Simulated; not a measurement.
# SnO2: a test of stability by relaxation, part 4 of 4

Aim: for SnO2, break the symmetry and see whether a relaxation comes back and disturb the structure and relax it again.

DFT LDA, scalar-relativistic, plane waves, PAW.

### 8 Relaxation of the disturbed structure

File input.yaml:

```yaml
crystal:
  lattice:
    - [0.0, 4.4306881221, 4.4306881221]
    - [4.4306881221, 0.0, 4.4306881221]
    - [4.4306881221, 4.4306881221, 0.0]
  atoms:
    - { symbol: Sn, position: [0.0938642695, 0.1529846145, 0.62240784] }
    - { symbol: Sn, position: [0.6201170729, 0.0938024173, 0.1310284334] }
    - { symbol: Sn, position: [0.1687449894, 0.626664194, 0.1013407165] }
    - { symbol: Sn, position: [0.1519026301, 0.1082402341, 0.1304564903] }
    - { symbol: O, position: [0.875483874, 0.8790131762, 0.8760384034] }
    - { symbol: O, position: [0.9449076153, 0.3020055936, 0.8612072107] }
    - { symbol: O, position: [0.8662271112, 0.869499576, 0.3382599534] }
    - { symbol: O, position: [0.315585663, 0.9168617948, 0.8865116896] }
    - { symbol: O, position: [0.9192969926, 0.3389240248, 0.4037642262] }
    - { symbol: O, position: [0.3592922293, 0.3754234633, 0.9384983204] }
    - { symbol: O, position: [0.3217320727, 0.9511836163, 0.3934300426] }
    - { symbol: O, position: [0.3628454799, 0.3853972951, 0.3170566735] }
basis:
  ecutwfc: 420
kpoints:
  mp_grid: { grid: [4, 4, 4] }
hamiltonian:
  xc: lda
scf:
  occupations: { method: gaussian, width: 0.05 }
output:
  forces: true
  stress: true
  eigenvalues: true
relax:
  adjacent_minimum: "off"
  f_tol: 0.01
  max_steps: 80
  cell: { stress_tol: 0.1 }
```

Launch:

```
dft run input.yaml --threads 2 --pin off --max-ram 5120MiB --backend cpu --events-out ev --progress --plain --runs-dir out
```

What it wrote:

```text
Warning: RAYON_NUM_THREADS=2 ignored (pool sized by the plan → 2); use --threads N
Engine: dft, x86_64-unknown-linux-gnu
Pseudopotentials: kind: paw
Pseudopotential: Sn, paw, valence charge 14, recommended cutoff 420 eV (normal), Sn.paw
Pseudopotential: O, paw, valence charge 6, recommended cutoff 420 eV (normal), O.paw
Functional definition: SPW92
  exchange = slater_x
  correlation = pw_c
Crystal: 12 atoms, lattice volume = 173.958 Å³
Basis set: ecut = 420 eV, 3479 PW (Γ)
Bands: 64, of which v1, the nominal top of the filled ones, is band 52 counted from 1 (51 counted from 0)
Symmetry: 1 space group operations
Space group: P1 (ITA 1), of the structure as read, at distance tolerance 5.6e-5 Å
k-points: 36 of 64 (time reversal used)
Non-local potential: Sn, projectors of the file, l = 0: 2, l = 1: 2, l = 2: 2, l = 3: 2
Non-local potential: O, projectors of the file, l = 0: 2, l = 1: 2, l = 2: 1
PAW form: soft (Blöchl's): semilocal exchange-correlation on the pseudo side does not see the compensation charge
PAW frozen core: Sn, regenerated for the run's functional, and the local potential with it (the file was generated under x = pbe(κ = 0.804, μ = 0.2195149727645171), c = pbe(β = 0.06672455060314922))
PAW frozen core: O, regenerated for the run's functional, and the local potential with it (the file was generated under x = pbe(κ = 0.804, μ = 0.2195149727645171), c = pbe(β = 0.06672455060314922))
PAW one-centre angular grid: Sn, 590 points (default); XC on 64 Gauss nodes
PAW one-centre angular grid: O, 110 points (default); XC on 64 Gauss nodes
Initial density: superposition of atomic densities (neutral atoms: chi_scale 0, normalization atom), corrected by the library's trained network
Initial wavefunctions: pseudopotential atomic-orbital guess
Functional: x = slater, c = lda
SCF iter   1: F=—  HF=-27952.792903 eV  |F-HF|=—  |Δ(HF+E_count)|=         —  Δρ=1.60e-2  dr2=3.70e-1  ethr=1.77e-3  ⟨swp⟩=6.9  Hψ=10847  notcnv=0  defer=89
preconditioner: auto → Resta (q_TF=auto, 2.504 Å⁻¹)  ε∞=3.4  [insulator: Δε(μ)=1.389 eV  Ē_g=18.704 eV  σ=0.050 eV  W_gap=1.00  n_scr=58 (ndim 8)  ℏωp=28.7 eV  f_vac=0.206  D(μ)=0.00/eV (n_scr^D=0)  ε∞_Penn≈3.4]
SCF iter   2: F=—  HF=-27952.691036 eV  |F-HF|=—  |Δ(HF+E_count)|=   1.02e-1  Δρ=5.09e-3  dr2=2.18e-2  ethr=3.55e-4  ⟨swp⟩=2.0  Hψ=3619  notcnv=0  defer=196
SCF iter   3: F=—  HF=-27952.685023 eV  |F-HF|=—  |Δ(HF+E_count)|=   6.01e-3  Δρ=2.17e-3  dr2=6.14e-3  ethr=2.10e-5  ⟨swp⟩=2.6  Hψ=4574  notcnv=0  defer=196
SCF iter   4: F=—  HF=-27952.683705 eV  |F-HF|=—  |Δ(HF+E_count)|=   1.32e-3  Δρ=1.13e-3  dr2=1.98e-3  ethr=5.90e-6  ⟨swp⟩=2.3  Hψ=3386  notcnv=0  defer=196
SCF iter   5: F=—  HF=-27952.683337 eV  |F-HF|=—  |Δ(HF+E_count)|=   3.68e-4  Δρ=2.96e-4  dr2=1.87e-4  ethr=1.91e-6  ⟨swp⟩=2.0  Hψ=2810  notcnv=0  defer=196
SCF iter   6: F=—  HF=-27952.683344 eV  |F-HF|=—  |Δ(HF+E_count)|=   7.15e-6  Δρ=2.03e-4  dr2=7.46e-5  ethr=1.80e-7  ⟨swp⟩=2.0  Hψ=3013  notcnv=0  defer=196
SCF iter   7: F=—  HF=-27952.683440 eV  |F-HF|=—  |Δ(HF+E_count)|=   9.59e-5  Δρ=6.94e-5  dr2=1.13e-5  ethr=7.17e-8  ⟨swp⟩=2.0  Hψ=2906  notcnv=0  defer=196
SCF iter   8: F=—  HF=-27952.683443 eV  |F-HF|=—  |Δ(HF+E_count)|=   3.68e-6  Δρ=4.90e-5  dr2=3.66e-6  ethr=1.09e-8  ⟨swp⟩=2.0  Hψ=2967  notcnv=0  defer=196
SCF iter   9: F=—  HF=-27952.683443 eV  |F-HF|=—  |Δ(HF+E_count)|=   4.28e-7  Δρ=1.20e-5  dr2=1.88e-7  ethr=3.52e-9  ⟨swp⟩=2.0  Hψ=2930  notcnv=0  defer=196
SCF iter  10: F=-27952.683443 eV  HF=-27952.683443 eV  |F-HF|=1.11e-8  |Δ(HF+E_count)|=   6.28e-8  Δρ=3.99e-6  dr2=2.63e-8  ethr=9.62e-11  ⟨swp⟩=14.0  Hψ=11877  notcnv=0
SCF 1 converged in 10 iterations: F = -27952.683443 eV  dr2 = 2.63e-8
relax step   1: F+E_penalty+E_count = -27952.68344299 eV  Δ(F+E_penalty+E_count) = +0.000e0 eV  max|allowed force component| = 8.882e0 eV/Å  Δτ_max = 0.0000 Å  P = +14.276 GPa  Ω = 173.958 Å³  (10 SCF iters, dr2 threshold 1.00e-7 eV, accepted)
Crystal: 12 atoms, lattice volume = 173.982 Å³
Basis set: ecut = 420 eV, 3443 PW (Γ)
Initial density: handed on by an earlier stage of this run
Initial wavefunctions: those handed on with the density
iter 1 solved again at ethr=7.94e-4 eV; its pass at ethr=3.10e-3 eV (dr2=8.25e-1 eV) is discarded
SCF iter   1: F=—  HF=-27956.809901 eV  |F-HF|=—  |Δ(HF+E_count)|=         —  Δρ=2.75e-2  dr2=8.23e-1  ethr=7.94e-4  ⟨swp⟩=3.3  Hψ=12797  notcnv=0  defer=1
preconditioner: auto → Resta (q_TF=auto, 2.504 Å⁻¹)  ε∞=3.3  [insulator: Δε(μ)=1.811 eV  Ē_g=18.829 eV  σ=0.050 eV  W_gap=1.00  n_scr=58 (ndim 8)  ℏωp=28.7 eV  f_vac=0.194  D(μ)=0.00/eV (n_scr^D=0)  ε∞_Penn≈3.3]
SCF iter   2: F=—  HF=-27956.591994 eV  |F-HF|=—  |Δ(HF+E_count)|=   2.18e-1  Δρ=1.28e-2  dr2=1.58e-1  ethr=7.91e-4  ⟨swp⟩=3.9  Hψ=4753  notcnv=0
SCF iter   3: F=—  HF=-27956.556215 eV  |F-HF|=—  |Δ(HF+E_count)|=   3.58e-2  Δρ=6.09e-3  dr2=4.50e-2  ethr=1.52e-4  ⟨swp⟩=2.6  Hψ=3869  notcnv=0  defer=84
SCF iter   4: F=—  HF=-27956.544839 eV  |F-HF|=—  |Δ(HF+E_count)|=   1.14e-2  Δρ=1.52e-3  dr2=4.84e-3  ethr=4.32e-5  ⟨swp⟩=2.4  Hψ=3720  notcnv=0  defer=168
SCF iter   5: F=—  HF=-27956.543927 eV  |F-HF|=—  |Δ(HF+E_count)|=   9.12e-4  Δρ=7.82e-4  dr2=1.14e-3  ethr=4.65e-6  ⟨swp⟩=2.0  Hψ=3077  notcnv=0  defer=168
SCF iter   6: F=—  HF=-27956.543815 eV  |F-HF|=—  |Δ(HF+E_count)|=   1.12e-4  Δρ=2.93e-4  dr2=1.63e-4  ethr=1.10e-6  ⟨swp⟩=2.0  Hψ=3040  notcnv=0  defer=168
SCF iter   7: F=—  HF=-27956.543811 eV  |F-HF|=—  |Δ(HF+E_count)|=   4.31e-6  Δρ=1.52e-4  dr2=3.83e-5  ethr=1.57e-7  ⟨swp⟩=2.5  Hψ=3819  notcnv=0  defer=168
SCF iter   8: F=—  HF=-27956.543810 eV  |F-HF|=—  |Δ(HF+E_count)|=   4.46e-7  Δρ=4.51e-5  dr2=3.95e-6  ethr=3.68e-8  ⟨swp⟩=2.0  Hψ=2983  notcnv=0  defer=168
SCF iter   9: F=—  HF=-27956.543811 eV  |F-HF|=—  |Δ(HF+E_count)|=   1.31e-6  Δρ=4.23e-5  dr2=2.80e-6  ethr=1.15e-9  ⟨swp⟩=15.5  Hψ=13384  notcnv=0
SCF iter  10: F=-27956.543811 eV  HF=-27956.543811 eV  |F-HF|=2.80e-9  |Δ(HF+E_count)|=   4.54e-7  Δρ=9.80e-6  dr2=1.64e-7  ethr=1.15e-9  ⟨swp⟩=5.0  Hψ=9457  notcnv=0
SCF 2 converged in 10 iterations: F = -27956.543811 eV  dr2 = 1.64e-7
relax step   2: F+E_penalty+E_count = -27956.54381096 eV  Δ(F+E_penalty+E_count) = -3.860e0 eV  max|allowed force component| = 2.705e0 eV/Å  Δτ_max = 0.1959 Å  P = +3.279 GPa  Ω = 173.982 Å³  energy of the carried Pulay correction = -1.480e-4 eV  (10 SCF iters, dr2 threshold 1.20e-6 eV, accepted)
Basis set: ecut = 420 eV, 3441 PW (Γ)
iter 1 solved again at ethr=5.95e-4 eV; its pass at ethr=3.10e-3 eV (dr2=6.19e-1 eV) is discarded
SCF iter   1: F=—  HF=-27957.847701 eV  |F-HF|=—  |Δ(HF+E_count)|=         —  Δρ=2.55e-2  dr2=6.19e-1  ethr=5.95e-4  ⟨swp⟩=4.4  Hψ=13207  notcnv=0
preconditioner: auto → Resta (q_TF=auto, 2.504 Å⁻¹)  ε∞=3.3  [insulator: Δε(μ)=1.999 eV  Ē_g=18.903 eV  σ=0.050 eV  W_gap=1.00  n_scr=58 (ndim 8)  ℏωp=28.7 eV  f_vac=0.195  D(μ)=0.00/eV (n_scr^D=0)  ε∞_Penn≈3.3]
SCF iter   2: F=—  HF=-27957.626776 eV  |F-HF|=—  |Δ(HF+E_count)|=   2.21e-1  Δρ=1.06e-2  dr2=9.65e-2  ethr=5.95e-4  ⟨swp⟩=3.6  Hψ=4888  notcnv=0  defer=5
SCF iter   3: F=—  HF=-27957.603409 eV  |F-HF|=—  |Δ(HF+E_count)|=   2.34e-2  Δρ=4.97e-3  dr2=3.04e-2  ethr=9.28e-5  ⟨swp⟩=2.4  Hψ=4631  notcnv=0  defer=35
SCF iter   4: F=—  HF=-27957.598143 eV  |F-HF|=—  |Δ(HF+E_count)|=   5.27e-3  Δρ=1.45e-3  dr2=3.17e-3  ethr=2.92e-5  ⟨swp⟩=2.2  Hψ=3431  notcnv=0  defer=61
SCF iter   5: F=—  HF=-27957.598120 eV  |F-HF|=—  |Δ(HF+E_count)|=   2.31e-5  Δρ=6.78e-4  dr2=7.17e-4  ethr=3.05e-6  ⟨swp⟩=2.0  Hψ=3176  notcnv=0  defer=61
SCF iter   6: F=—  HF=-27957.598101 eV  |F-HF|=—  |Δ(HF+E_count)|=   1.88e-5  Δρ=1.93e-4  dr2=6.82e-5  ethr=6.89e-7  ⟨swp⟩=2.0  Hψ=3138  notcnv=0  defer=61
SCF iter   7: F=—  HF=-27957.598099 eV  |F-HF|=—  |Δ(HF+E_count)|=   2.29e-6  Δρ=8.84e-5  dr2=1.36e-5  ethr=6.56e-8  ⟨swp⟩=2.1  Hψ=3303  notcnv=0  defer=61
SCF iter   8: F=—  HF=-27957.598099 eV  |F-HF|=—  |Δ(HF+E_count)|=   6.26e-8  Δρ=3.05e-5  dr2=2.16e-6  ethr=1.31e-8  ⟨swp⟩=2.0  Hψ=3023  notcnv=0  defer=61
SCF iter   9: F=-27957.598099 eV  HF=-27957.598100 eV  |F-HF|=6.02e-7  |Δ(HF+E_count)|=   8.67e-7  Δρ=2.30e-5  dr2=8.55e-7  ethr=1.15e-9  ⟨swp⟩=13.1  Hψ=11543  notcnv=0
SCF 3 converged in 9 iterations: F = -27957.598099 eV  dr2 = 8.55e-7
relax step   3: F+E_penalty+E_count = -27957.59809895 eV  Δ(F+E_penalty+E_count) = -1.054e0 eV  max|allowed force component| = 4.567e-2 eV/Å  Δτ_max = 0.1941 Å  P = -0.186 GPa  Ω = 173.982 Å³  energy of the carried Pulay correction = -1.449e-4 eV  (9 SCF iters, dr2 threshold 1.20e-6 eV, accepted)
[... 11 lines left out ...]
relax step   4: F+E_penalty+E_count = -27957.60446091 eV  Δ(F+E_penalty+E_count) = -6.362e-3 eV  max|allowed force component| = 5.562e-3 eV/Å  Δτ_max = 0.0145 Å  P = +0.055 GPa  Ω = 173.889 Å³  energy of the carried Pulay correction = +4.073e-4 eV  (6 SCF iters, dr2 threshold 1.20e-6 eV, accepted)
[... 10 lines left out ...]
relax step   5: F+E_penalty+E_count = -27957.60415591 eV  Δ(F+E_penalty+E_count) = +3.050e-4 eV  max|allowed force component| = 9.100e-4 eV/Å  Δτ_max = 0.0017 Å  P = -0.000 GPa  Ω = 173.948 Å³  energy of the carried Pulay correction = +5.524e-5 eV  (6 SCF iters, dr2 threshold 3.11e-8 eV, accepted)
Initial wavefunctions: pseudopotential atomic-orbital guess (no wavefunctions were taken with the density)
iter 1 solved again at ethr=1.57e-7 eV; its pass at ethr=3.10e-3 eV (dr2=1.64e-4 eV) is discarded
SCF iter   1: F=—  HF=-27957.603964 eV  |F-HF|=—  |Δ(HF+E_count)|=         —  Δρ=3.49e-6  dr2=1.41e-8  ethr=1.57e-7  ⟨swp⟩=4.3  Hψ=16857  notcnv=0
eigensolver tolerance schedule: the retry pair's looser diagonalisation over-reported the residual by 11575.77 of it (diagonalisation noise at 1.43 of the residual, at the tolerance the schedule requests for it); recorded, not acted on — ethr = c·dr2/N_el stays at c = 1.0e-1
preconditioner: auto → Resta (q_TF=auto, 2.504 Å⁻¹)  ε∞=3.3  [insulator: Δε(μ)=2.064 eV  Ē_g=18.871 eV  σ=0.050 eV  W_gap=1.00  n_scr=58 (ndim 8)  ℏωp=28.7 eV  f_vac=0.194  D(μ)=0.00/eV (n_scr^D=0)  ε∞_Penn≈3.3]
SCF iter   2: F=—  HF=-27957.604066 eV  |F-HF|=—  |Δ(HF+E_count)|=   1.02e-4  Δρ=2.64e-6  dr2=9.09e-9  ethr=1.36e-11  ⟨swp⟩=4.4  Hψ=6780  notcnv=0
SCF iter   3: F=—  HF=-27957.604066 eV  |F-HF|=—  |Δ(HF+E_count)|=   1.59e-9  Δρ=1.27e-6  dr2=1.96e-9  ethr=8.75e-12  ⟨swp⟩=2.0  Hψ=2924  notcnv=0
SCF iter   4: F=—  HF=-27957.604066 eV  |F-HF|=—  |Δ(HF+E_count)|=   1.17e-9  Δρ=1.17e-6  dr2=1.95e-9  ethr=1.88e-12  ⟨swp⟩=3.5  Hψ=5297  notcnv=0
SCF iter   5: F=—  HF=-27957.604066 eV  |F-HF|=—  |Δ(HF+E_count)|=  3.71e-10  Δρ=6.96e-7  dr2=7.31e-10  ethr=1.87e-12  ⟨swp⟩=1.2  Hψ=2317  notcnv=0
SCF iter   6: F=-27957.604066 eV  HF=-27957.604066 eV  |F-HF|=1.16e-10  |Δ(HF+E_count)|=  1.53e-10  Δρ=3.16e-7  dr2=1.49e-10  ethr=1.00e-12  ⟨swp⟩=8.7  Hψ=8325  notcnv=0
SCF 6 converged in 6 iterations: F = -27957.604066 eV  dr2 = 1.49e-10
relax step   6: F+E_penalty+E_count = -27957.60406643 eV  Δ(F+E_penalty+E_count) = +8.948e-5 eV  max|allowed force component| = 9.108e-4 eV/Å  Δτ_max = 0.0000 Å  P = +0.003 GPa  Ω = 173.948 Å³  stress off target by 3.50e-3 GPa  SCF on the basis re-selected at this cell (its energy is not comparable with the rows above)  (6 SCF iters)
basis re-selected at this cell: Δ(F+E_penalty+E_count) = +8.948e-5 eV, ΔP = +0.003 GPa vs the last step (what re-selecting the basis moved, of the pressure what is left beyond the Pulay correction that the steps carried, after the strain that the cell walked since its last selection, with what the two solves' SCF thresholds leave and, on support functions, any second-order correction that the steps lacked; it is no measure of the basis error at this ecutwfc). This SCF's stress stands 3.50e-3 GPa from its target on what of the cell is left free (relax.cell.stress_tol is 1.00e-1 GPa) and its largest allowed force component is 9.11e-4 eV/Å (relax.f_tol is 1.00e-2 eV/Å): within both
SCF converged after 6 iterations
Free energy (F): -27957.604066 eV
Harris-Foulkes:  -27957.604066 eV  (|F-HF|=1.16e-10)
Internal energy: -27957.604066 eV  (E = F + TS)
E sigma→0 (E₀):  -27957.604066 eV
Fermi energy:    6.564983 eV
--- Per-component energies (eV) ---
  E_band       = -587.473551
  E_kinetic    = 2156.318041
  E_local      = -8836.778577  (includes V_loc(G=0)·N_el)
  E_nonlocal   = 299.285697
  E_hartree    = 4350.584305
  E_xc         = -2085.045264
  E_vxc        = -1129.626134  (∫ρ·V_xc dr)
  E_paw        = -17197.025477  (= ΣΔE_a)
  E_vpaw       = -1777.861408  (= ΣTr[D̂ρ^β])
  E_aug_tail   = 0.019614  (compensation charges beyond the density's cutoff)
  E_ewald      = -6647.437371
  E_core_change = 2.474965  (= ΣΔE_core)
  E_smearing   = -0.000000  (= −TS)
  E_closure    = -0.000000  (closes the sum)
  Σ components = -27957.604066   (vs F -27957.604066, Δ=0.00e0)
--- Forces (eV/Å), atoms counted from 1 ---
  atom   1  Sn    -0.00042104     0.00008790    -0.00047067
  atom   2  Sn     0.00018592     0.00049226    -0.00029891
  atom   3  Sn     0.00049113     0.00011359    -0.00055008
  atom   4  Sn    -0.00013739     0.00050235    -0.00027672
  atom   5  O      0.00016567     0.00070402     0.00038486
  atom   6  O     -0.00061484     0.00010962    -0.00059207
  atom   7  O     -0.00040431    -0.00033006     0.00066586
  atom   8  O      0.00028846    -0.00071209    -0.00029798
  atom   9  O     -0.00030819     0.00050452     0.00071175
  atom  10  O      0.00078204     0.00009911    -0.00003966
  atom  11  O      0.00025843    -0.00065811     0.00087214
  atom  12  O     -0.00028342    -0.00091059    -0.00010535
  max |Σ_I F_I| component: 3.16e-6 eV/Å
--- Stress (GPa, compression-positive) ---
        0.003130      -0.000021      -0.000056
       -0.000021       0.003497      -0.000072
       -0.000056      -0.000072       0.000937
  P = ⅓ Tr σ = 0.0025 GPa (0.025 kbar)
--- Band table (eV; the first three rows and the last of 36) ---
  k-point 0: bands = ["-15.0849", "-15.0849", "-15.0848", "-14.5261", "-14.2086", "-14.2085", "-14.0178", "-14.0178", "-14.0177", "-14.0074", "-14.0074", "-14.0074", "-13.9374", "-13.9374", "-13.8114", "-13.8114", "-13.8113", "-13.7618", "-13.7618", "-13.7617", "-12.4880", "-11.5281", "-10.8443", "-10.8443", "-10.8442", "-9.0791", "-9.0790", "-9.0789", "-1.0290", "-1.0289", "-1.0288", "0.5092", "0.5093", "1.2978", "1.5367", "2.9074", "2.9074", "2.9075", "3.1724", "3.1724", "3.1725", "4.7155", "4.7156", "5.0533", "5.0534", "5.0534", "5.0971", "5.0971", "5.0971", "5.5320", "5.5320", "5.5321", "7.5966", "11.1382", "11.1384", "11.1384", "11.5564", "11.5566", "11.5569", "14.6587", "16.2151", "16.2155", "16.4084", "16.9022"]
  k-point 1: bands = ["-15.0731", "-14.9766", "-14.9766", "-14.4519", "-14.2661", "-14.2661", "-14.0914", "-14.0913", "-14.0178", "-14.0077", "-13.9999", "-13.9998", "-13.9499", "-13.9499", "-13.8877", "-13.8309", "-13.8308", "-13.8030", "-13.8030", "-13.7618", "-12.4048", "-11.6547", "-10.9172", "-10.5566", "-10.5565", "-9.3139", "-9.3138", "-9.0040", "-0.9650", "-0.9649", "-0.6894", "0.8046", "0.8047", "1.2704", "1.6569", "2.4469", "2.8419", "2.8420", "3.0666", "3.0667", "3.2498", "4.3373", "4.3374", "4.6833", "4.9459", "4.9581", "4.9581", "5.1470", "5.1470", "5.3832", "5.4504", "5.4505", "8.4348", "11.2021", "11.3421", "11.3423", "11.5968", "12.2621", "12.2624", "14.7763", "15.7692", "15.7694", "16.0404", "16.3117"]
  k-point 2: bands = ["-15.0626", "-14.7794", "-14.7793", "-14.4906", "-14.4906", "-14.3418", "-14.1131", "-14.1130", "-14.0207", "-14.0080", "-13.9959", "-13.9624", "-13.9624", "-13.9403", "-13.9403", "-13.9047", "-13.9046", "-13.8074", "-13.8073", "-13.7618", "-12.2712", "-11.8445", "-10.9677", "-10.0513", "-10.0513", "-9.7742", "-9.7741", "-8.9391", "-0.8962", "-0.8961", "-0.1801", "1.0440", "1.1727", "1.1728", "1.8788", "1.9436", "2.7992", "2.7993", "2.9058", "2.9059", "3.3358", "3.8666", "3.8667", "4.3855", "4.8275", "4.9483", "4.9484", "5.2205", "5.2507", "5.2507", "5.3035", "5.3035", "9.3374", "10.9421", "11.5463", "11.5465", "11.7760", "13.3401", "13.3404", "14.7223", "14.7224", "14.9385", "15.5353", "16.0468"]
  k-point 35: bands = ["-15.0626", "-14.7794", "-14.7793", "-14.4906", "-14.4906", "-14.3419", "-14.1131", "-14.1130", "-14.0207", "-14.0080", "-13.9959", "-13.9624", "-13.9624", "-13.9403", "-13.9403", "-13.9047", "-13.9046", "-13.8074", "-13.8073", "-13.7618", "-12.2712", "-11.8445", "-10.9677", "-10.0514", "-10.0512", "-9.7741", "-9.7741", "-8.9391", "-0.8962", "-0.8961", "-0.1801", "1.0440", "1.1727", "1.1728", "1.8788", "1.9436", "2.7993", "2.7993", "2.9059", "2.9059", "3.3358", "3.8665", "3.8668", "4.3855", "4.8275", "4.9484", "4.9484", "5.2205", "5.2507", "5.2507", "5.3035", "5.3036", "9.3374", "10.9421", "11.5463", "11.5465", "11.7760", "13.3401", "13.3404", "14.7222", "14.7226", "14.9385", "15.5352", "16.0470"]
--- Relaxed structure (5 steps of the walk, 5 accepted, 1 SCFs on fresh bases) ---
  F+E_penalty+E_count = -27957.60406643 eV   max|allowed force component| = 9.108e-4 eV/Å   (the final SCF, on the basis selected at the relaxed cell)
  cell:  # Å, volume = 173.9484 Å³
    - [2.8862098706636004e-6, 4.430510341637422, 4.430702867458972]
    - [4.430615708721253, -4.920374168913335e-7, 4.4307062457062605]
    - [4.430613958064313, 4.430511969227771, 1.258619522290655e-6]
  atoms:
    - { symbol: Sn, position: [0.12499812413324865, 0.12505350967701043, 0.6249987368797956] }
    - { symbol: Sn, position: [0.6250001084666446, 0.12497117845687178, 0.1249981324051101] }
    - { symbol: Sn, position: [0.1250346994744928, 0.6250008955173633, 0.12494576673412228] }
    - { symbol: Sn, position: [0.12496890989619683, 0.12498413682707127, 0.12504660677956383] }
    - { symbol: O, position: [0.8907017938247896, 0.8907136047985181, 0.8906462270296642] }
    - { symbol: O, position: [0.8906647296879411, 0.3279433410552621, 0.8907190562497922] }
    - { symbol: O, position: [0.8906910036870042, 0.8906537446769134, 0.3279376047376391] }
    - { symbol: O, position: [0.327940209343041, 0.8906963114892854, 0.8906978451037707] }
    - { symbol: O, position: [0.9220590581042825, 0.3593413757281039, 0.35930244268585854] }
    - { symbol: O, position: [0.35931248613929406, 0.35927315542334204, 0.922061428778074] }
    - { symbol: O, position: [0.3592932914064058, 0.9220578925002572, 0.35935291779126854] }
    - { symbol: O, position: [0.3593355857366615, 0.3593108538499998, 0.3592932348253405] }
```

Run time: 99 s. Hardware: 2 threads of Intel Xeon Platinum 8488C (Sapphire Rapids), shared host; peak memory 0.68 GiB.

Step by step:

```csv
step,energy from step 1 (eV/cell),largest force component (eV/Å),pressure (GPa),volume (Å³)
1,0.0000,8.8819,14.28,173.96
2,-3.8604,2.7048,3.28,173.98
3,-4.9147,0.0457,-0.19,173.98
4,-4.9210,0.0056,0.05,173.89
5,-4.9207,0.0009,0.00,173.95
6,-4.9206,0.0009,0.00,173.95
```

Step 1 is the start. Step 6 repeats the geometry before it on a plane-wave basis chosen anew for that cell, so its energy need not be comparable with the rows above.

|  | before | after | change |
| --- | --- | --- | --- |
| a (Å) | 6.266 | 6.266 | 0.0 % |
| b (Å) | 6.266 | 6.266 | 0.0 % |
| c (Å) | 6.266 | 6.266 | 0.0 % |
| volume (Å³/atom) | 14.50 | 14.50 | 0.0 % |
| shortest distance (Å) | 1.749 | 2.086 | +19.2 % |
| space group (0.01 Å) | P1 | Fd-3m | changed |

### 9 Outcome

The summary covers parts 1 to 4. Changes of volume or cell count from the first structure of part 1.

```
                                                                           quantity                                      value
                  cost of the disturbance (test of stability by relaxation, step 3)                            1038.8 meV/atom
end of the relaxation, from the reference (test of stability by relaxation, step 3)                              +0.0 meV/atom
                        final space group (test of stability by relaxation, step 3)  Fd-3m (tolerance 0.05 Å; reference Fd-3m)
                            volume change (test of stability by relaxation, step 3)                                    -0.00 %
                  cost of the disturbance (test of stability by relaxation, step 6)                             410.1 meV/atom
end of the relaxation, from the reference (test of stability by relaxation, step 6)                              +0.0 meV/atom
                        final space group (test of stability by relaxation, step 6)  Fd-3m (tolerance 0.05 Å; reference Fd-3m)
                            volume change (test of stability by relaxation, step 6)                                    -0.01 %
```

Test of stability by relaxation, step 3: it comes back to the reference (within 1.5 meV/atom), so the structure resists this disturbance. Test of stability by relaxation, step 6: the relaxation returns to the undisturbed structure, within 1.5 meV/atom: a sign of a true local minimum against this disturbance. Where forces pass 15 eV/Å atoms stand far too close, the PAW spheres overlap strongly and those numbers are rough.
